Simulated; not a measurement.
# BCl₂H₃Si: single points with varied inputs

Aim: run BCl₂H₃Si under a spread of inputs, and see what each costs and gives.

Method: the settings change from run to run; program: unnamed code, Gaussian basis.

## (1) The relaxed structure

The structure was relaxed beforehand with PBE0-D4 in a triple-zeta def2 set.

SMILES `[SiH3]B(Cl)Cl`, 7 atoms, charge 0, spin multiplicity 1.

Atoms are counted from 1 here; the program's logs count them from 0.

Bond lengths: Si1–B2 2.020 Å, Si1–H5 1.488 Å, Si1–H6 1.488 Å, Si1–H7 1.485 Å, B2–Cl3 1.745 Å, B2–Cl4 1.743 Å. Angles: B2–Si1–H5 108.8°, B2–Si1–H6 108.8°, B2–Si1–H7 111.9°, H5–Si1–H6 108.4°, H5–Si1–H7 109.5°, H6–Si1–H7 109.5°, Si1–B2–Cl3 119.4°, Si1–B2–Cl4 122.1°, Cl3–B2–Cl4 118.4°.

As a file:

```xyz
7
charge 0, multiplicity 1
Si   -0.0913    0.8593   -0.2368
B     0.1700   -1.0762    0.2772
Cl   -1.2260   -2.0959    0.5163
Cl    1.7529   -1.7724    0.4924
H    -0.8459    0.9173   -1.5180
H    -0.9016    1.5301    0.8157
H     1.2034    1.5697   -0.3925
```

## (2) wB97X/aug-pcseg-2

This run has a grid of angular degree 23, relativity set to none.

Contents of in.yaml:

```yaml
crystal:
  periodic: [false, false, false]
  atoms:
    - {symbol: Si, position_ang: [-0.091332, 0.859334, -0.236783]}
    - {symbol: B, position_ang: [0.169968, -1.076215, 0.277153]}
    - {symbol: Cl, position_ang: [-1.225959, -2.095901, 0.516284]}
    - {symbol: Cl, position_ang: [1.752880, -1.772393, 0.492387]}
    - {symbol: H, position_ang: [-0.845949, 0.917348, -1.517993]}
    - {symbol: H, position_ang: [-0.901632, 1.530105, 0.815667]}
    - {symbol: H, position_ang: [1.203423, 1.569722, -0.392516]}
basis:
  gaussian: {orbitals: aug-pcseg-2, final_grid: {core_spheres: 8, valence_spheres: 7, degree: 23}}
hamiltonian: {xc: {name: wB97X}, pseudopotentials: {relativity: none}}
output: {forces: true}
```

On the command line:

```
$ dft run in.yaml --threads 4 --pin off --events-out ev --progress --plain --max-ram 10444MiB
```

Standard output (excerpt; [...] marks lines left out):

```text
Functional definition: wB97X
  name "wB97X"
  cite "Chai & Head-Gordon, J. Chem. Phys. 128, 084106 (2008) doi:10.1063/1.2834918"
  cite "Becke, J. Chem. Phys. 107, 8554 (1997) doi:10.1063/1.475007"
[...]
  # The coefficients of nought are those of the uniform gas.
[...]
      + exact_x_lr(omega)
[...]
      + integral(e_c_pw_opposite_spin*poly(b97_u_opposite, 1, cos1, cos2, cos3, cos4))
1380 factors; their error is unknown
499 factors; integrals over basis functions are off by at most 2.8e-5 eV
[...]
mean field -33651.35992000 eV, -1236.6646673488 hartree, gradient 1.4e-5 eV, S^2 0.000000; 0 other end points of the search recorded, 0 dependent functions left out
[...]
reference -33651.35985795 eV, -1236.6646650688 hartree; 28, 28 occupied and 237, 237 virtual orbitals, 1380 factors
Total energy: -33651.35985795 eV, -1236.6646650688 hartree
Atom 0 at    -0.091332     0.859334    -0.236783 Å, force    -0.057605     0.162901    -0.044601 eV/Å
Atom 1 at     0.169968    -1.076215     0.277153 Å, force    -0.006704     0.026054    -0.006595 eV/Å
Atom 2 at    -1.225959    -2.095901     0.516284 Å, force    -0.038920    -0.040047     0.009413 eV/Å
Atom 3 at     1.752880    -1.772393     0.492387 Å, force     0.062768    -0.037661     0.011292 eV/Å
Atom 4 at    -0.845949     0.917348    -1.517993 Å, force     0.051250    -0.009784     0.078079 eV/Å
Atom 5 at    -0.901632     1.530105     0.815667 Å, force     0.054599    -0.046150    -0.060383 eV/Å
Atom 6 at     1.203423     1.569722    -0.392516 Å, force    -0.065388    -0.055313     0.012796 eV/Å
Dipole moment:     0.000199     0.104891    -0.027438 e Å
```

It took 6 s on 4 threads of Arm Neoverse V1, shared host; peak memory 1.1 GiB.

Largest force 0.178 eV/Å, dipole 0.52 D.

## (3) SVWN5/def2-TZVP

This run has charge +1, multiplicity 2, coordinates scaled by 0.92, high accuracy, the search for lower states set to light.

Contents of in.yaml:

```yaml
crystal:
  periodic: [false, false, false]
  atoms:
    - {symbol: Si, position_ang: [-0.084026, 0.790588, -0.217840]}
    - {symbol: B, position_ang: [0.156371, -0.990118, 0.254981]}
    - {symbol: Cl, position_ang: [-1.127882, -1.928229, 0.474981]}
    - {symbol: Cl, position_ang: [1.612649, -1.630602, 0.452996]}
    - {symbol: H, position_ang: [-0.778273, 0.843961, -1.396554]}
    - {symbol: H, position_ang: [-0.829501, 1.407697, 0.750414]}
    - {symbol: H, position_ang: [1.107149, 1.444144, -0.361115]}
basis:
  gaussian: {orbitals: def2-TZVP}
total_charge: 1
magnetization: {spin_polarized: true, initial_magnetization: 1}
hamiltonian: {xc: {name: SVWN5}}
accuracy: high
scf: {lower_state_search: light}
output: {forces: true}
```

The command is unchanged.

Standard output (excerpt; [...] marks lines left out):

```text
Functional definition: SVWN5
  name "SVWN5"
  cite "Dirac, Proc. Camb. Phil. Soc. 26, 376 (1930) doi:10.1017/S0305004100016108"
  cite "Slater, Phys. Rev. 81, 385 (1951) doi:10.1103/PhysRev.81.385"
  cite "Vosko, Wilk & Nusair, Can. J. Phys. 58, 1200 (1980) doi:10.1139/p80-159"
[...]
2726 factors; integrals over basis functions are off by at most 3.9e-9 eV
[...]
mean field -33519.50532461 eV, -1231.8191003426 hartree, gradient 2.4e-8 eV, S^2 0.750956; 4 other end points of the search recorded, 0 dependent functions left out
[...]
reference -33519.50532828 eV, -1231.8191004774 hartree; 28, 27 occupied and 132, 133 virtual orbitals, 2726 factors
Total energy: -33519.50532828 eV, -1231.8191004774 hartree
Atom 0 at    -0.084026     0.790588    -0.217840 Å, force    -0.022415     2.368769    -0.619897 eV/Å
Atom 1 at     0.156371    -0.990118     0.254981 Å, force     0.203781    -2.454015     0.647898 eV/Å
Atom 2 at    -1.127882    -1.928229     0.474981 Å, force    -3.697084    -1.058190     0.202126 eV/Å
Atom 3 at     1.612649    -1.630602     0.452996 Å, force     3.864047    -0.195427     0.130510 eV/Å
Atom 4 at    -0.778273     0.843961    -1.396554 Å, force    -1.497911    -0.470700    -2.552992 eV/Å
Atom 5 at    -0.829501     1.407697     0.750414 Å, force    -1.615882     0.827142     2.384634 eV/Å
Atom 6 at     1.107149     1.444144    -0.361115 Å, force     2.765464     0.982423    -0.192279 eV/Å
Dipole moment:    -0.027834     0.227435    -0.060455 e Å
```

It took 7 s on 4 threads of Arm Neoverse V1, shared host; peak memory 0.66 GiB.

Largest force 3.871 eV/Å, ⟨S²⟩ 0.751.

## (4) revPBE0/def2-mTZVPP

Options: multiplicity 3, restricted open-shell orbitals, D3(BJ) with three-body dispersion, high accuracy.

Contents of in.yaml:

```yaml
crystal:
  periodic: [false, false, false]
  atoms:
    - {symbol: Si, position_ang: [-0.091332, 0.859334, -0.236783]}
    - {symbol: B, position_ang: [0.169968, -1.076215, 0.277153]}
    - {symbol: Cl, position_ang: [-1.225959, -2.095901, 0.516284]}
    - {symbol: Cl, position_ang: [1.752880, -1.772393, 0.492387]}
    - {symbol: H, position_ang: [-0.845949, 0.917348, -1.517993]}
    - {symbol: H, position_ang: [-0.901632, 1.530105, 0.815667]}
    - {symbol: H, position_ang: [1.203423, 1.569722, -0.392516]}
basis:
  gaussian: {orbitals: def2-mTZVPP}
magnetization: {spin_polarized: false, initial_magnetization: 2}
hamiltonian: {xc: {name: revPBE0}, dispersion: d3bjatm}
accuracy: high
output: {forces: true}
```

Same command.

Standard output (excerpt; [...] marks lines left out):

```text
Functional definition: revPBE0
  name "revPBE0"
  cite "Zhang & Yang, Phys. Rev. Lett. 80, 890 (1998) doi:10.1103/PhysRevLett.80.890"
  cite "Adamo & Barone, J. Chem. Phys. 110, 6158 (1999) doi:10.1063/1.478522"
  cite "Perdew, Burke & Ernzerhof, Phys. Rev. Lett. 77, 3865 (1996) doi:10.1103/PhysRevLett.77.3865"
[...]
2225 factors; integrals over basis functions are off by at most 3.9e-9 eV
[...]
mean field -33641.03783008 eV, -1236.2853375408 hartree, gradient 6.8e-8 eV, S^2 2.000000; 0 other end points of the search recorded, 0 dependent functions left out
[...]
reference -33641.03783386 eV, -1236.2853376798 hartree; 29, 27 occupied and 86, 88 virtual orbitals, 2225 factors
Total energy: -33641.42661414 eV, -1236.2996250918 hartree
Atom 0 at    -0.091332     0.859334    -0.236783 Å, force    -0.248691     0.880756    -0.238119 eV/Å
Atom 1 at     0.169968    -1.076215     0.277153 Å, force     0.300478    -1.243335     0.335018 eV/Å
Atom 2 at    -1.225959    -2.095901     0.516284 Å, force    -1.008312     0.348579    -0.112399 eV/Å
Atom 3 at     1.752880    -1.772393     0.492387 Å, force     0.956290     0.502153    -0.112408 eV/Å
Atom 4 at    -0.845949     0.917348    -1.517993 Å, force    -0.053568    -0.097850    -0.039153 eV/Å
Atom 5 at    -0.901632     1.530105     0.815667 Å, force    -0.056234    -0.068728     0.080238 eV/Å
Atom 6 at     1.203423     1.569722    -0.392516 Å, force     0.110037    -0.321575     0.086823 eV/Å
Dipole moment:    -0.028939     0.369596    -0.097663 e Å
```

Run time: 6.5 s. Hardware: 4 threads of Arm Neoverse V1, shared host; peak memory 0.57 GiB.

Largest force 1.322 eV/Å, dipole 1.84 D.

## (5) revPBE/cc-pVTZ

Set apart from the defaults: D3(BJ) dispersion.

Edit in.yaml of step 4 so:

```diff
@@ -11,6 +11,4 @@
 basis:
-  gaussian: {orbitals: def2-mTZVPP}
-magnetization: {spin_polarized: false, initial_magnetization: 2}
-hamiltonian: {xc: {name: revPBE0}, dispersion: d3bjatm}
-accuracy: high
+  gaussian: {orbitals: cc-pVTZ}
+hamiltonian: {xc: {name: revPBE}, dispersion: d3bj}
 output: {forces: true}
```

The command is unchanged.

Standard output (excerpt; [...] marks lines left out):

```text
Functional definition: revPBE
  name "revPBE"
  cite "Zhang & Yang, Phys. Rev. Lett. 80, 890 (1998) doi:10.1103/PhysRevLett.80.890"
  cite "Perdew, Burke & Ernzerhof, Phys. Rev. Lett. 77, 3865 (1996) doi:10.1103/PhysRevLett.77.3865"
[...]
1213 factors; their error is unknown
[...]
mean field -33644.98575798 eV, -1236.4304212154 hartree, gradient 1.7e-5 eV, S^2 0.000000; 0 other end points of the search recorded, 0 dependent functions left out
[...]
reference -33644.98580937 eV, -1236.4304231039 hartree; 28, 28 occupied and 146, 146 virtual orbitals, 1213 factors
Total energy: -33645.41750645 eV, -1236.4462876791 hartree
Atom 0 at    -0.091332     0.859334    -0.236783 Å, force     0.041142    -0.077336     0.021220 eV/Å
Atom 1 at     0.169968    -1.076215     0.277153 Å, force    -0.033673     0.272368    -0.071909 eV/Å
Atom 2 at    -1.225959    -2.095901     0.516284 Å, force    -0.413956    -0.274498     0.063483 eV/Å
Atom 3 at     1.752880    -1.772393     0.492387 Å, force     0.466723    -0.178742     0.056395 eV/Å
Atom 4 at    -0.845949     0.917348    -1.517993 Å, force    -0.120476     0.023325    -0.191945 eV/Å
Atom 5 at    -0.901632     1.530105     0.815667 Å, force    -0.128877     0.113235     0.150317 eV/Å
Atom 6 at     1.203423     1.569722    -0.392516 Å, force     0.189116     0.121649    -0.027560 eV/Å
Dipole moment:     0.001176     0.052372    -0.013682 e Å
```

Wall time 1.4 s (4 threads of Arm Neoverse V1, shared host).

Largest force 0.503 eV/Å, dipole 0.26 D.

## (6) B2PLYP/def2-mTZVP

This run has high accuracy.

Edit in.yaml of step 5 so:

```diff
@@ -11,4 +11,5 @@
 basis:
-  gaussian: {orbitals: cc-pVTZ}
-hamiltonian: {xc: {name: revPBE}, dispersion: d3bj}
+  gaussian: {orbitals: def2-mTZVP}
+hamiltonian: {xc: {name: B2PLYP}}
+accuracy: high
 output: {forces: true}
```

Same command.

Standard output (excerpt; [...] marks lines left out):

```text
Functional definition: B2PLYP
  name "B2PLYP"
  cite "Grimme, J. Chem. Phys. 124, 034108 (2006) doi:10.1063/1.2148954"
  cite "Becke, Phys. Rev. A 38, 3098 (1988) doi:10.1103/PhysRevA.38.3098"
  cite "Lee, Yang & Parr, Phys. Rev. B 37, 785 (1988) doi:10.1103/PhysRevB.37.785"
[...]
1842 factors; integrals over basis functions are off by at most 4.1e-9 eV
[...]
mean field -33633.91024281 eV, -1236.0234035400 hartree, gradient 3.0e-8 eV, S^2 0.000000; 0 other end points of the search recorded, 0 dependent functions left out
16 core orbitals not correlated: weight in the atoms' cores, before any rotation towards them, 1.000 or more for the frozen orbitals, at most 0.000 for the correlated occupied ones
reference -33633.91027012 eV, -1236.0234045436 hartree; 12, 12 occupied and 66, 66 virtual orbitals, 1842 factors
second order -14.80952680 eV of doubles, -0.00000000 eV of singles
[...]
Total energy: -33637.90884235 eV, -1236.1703493629 hartree
Atom 0 at    -0.091332     0.859334    -0.236783 Å, force    -0.036639     0.149409    -0.040480 eV/Å
Atom 1 at     0.169968    -1.076215     0.277153 Å, force    -0.029123     0.311732    -0.082038 eV/Å
Atom 2 at    -1.225959    -2.095901     0.516284 Å, force    -0.316231    -0.222889     0.051935 eV/Å
Atom 3 at     1.752880    -1.772393     0.492387 Å, force     0.354081    -0.141299     0.044255 eV/Å
Atom 4 at    -0.845949     0.917348    -1.517993 Å, force     0.060920     0.001737     0.093434 eV/Å
Atom 5 at    -0.901632     1.530105     0.815667 Å, force     0.064897    -0.043655    -0.079196 eV/Å
Atom 6 at     1.203423     1.569722    -0.392516 Å, force    -0.097906    -0.055034     0.012091 eV/Å
Dipole moment:    -0.002807     0.108660    -0.028518 e Å
```

It took 9.5 s on 4 threads of Arm Neoverse V1, shared host; peak memory 0.36 GiB.

Largest force 0.390 eV/Å, dipole 0.54 D.

(Continued in part 2 of 2.)
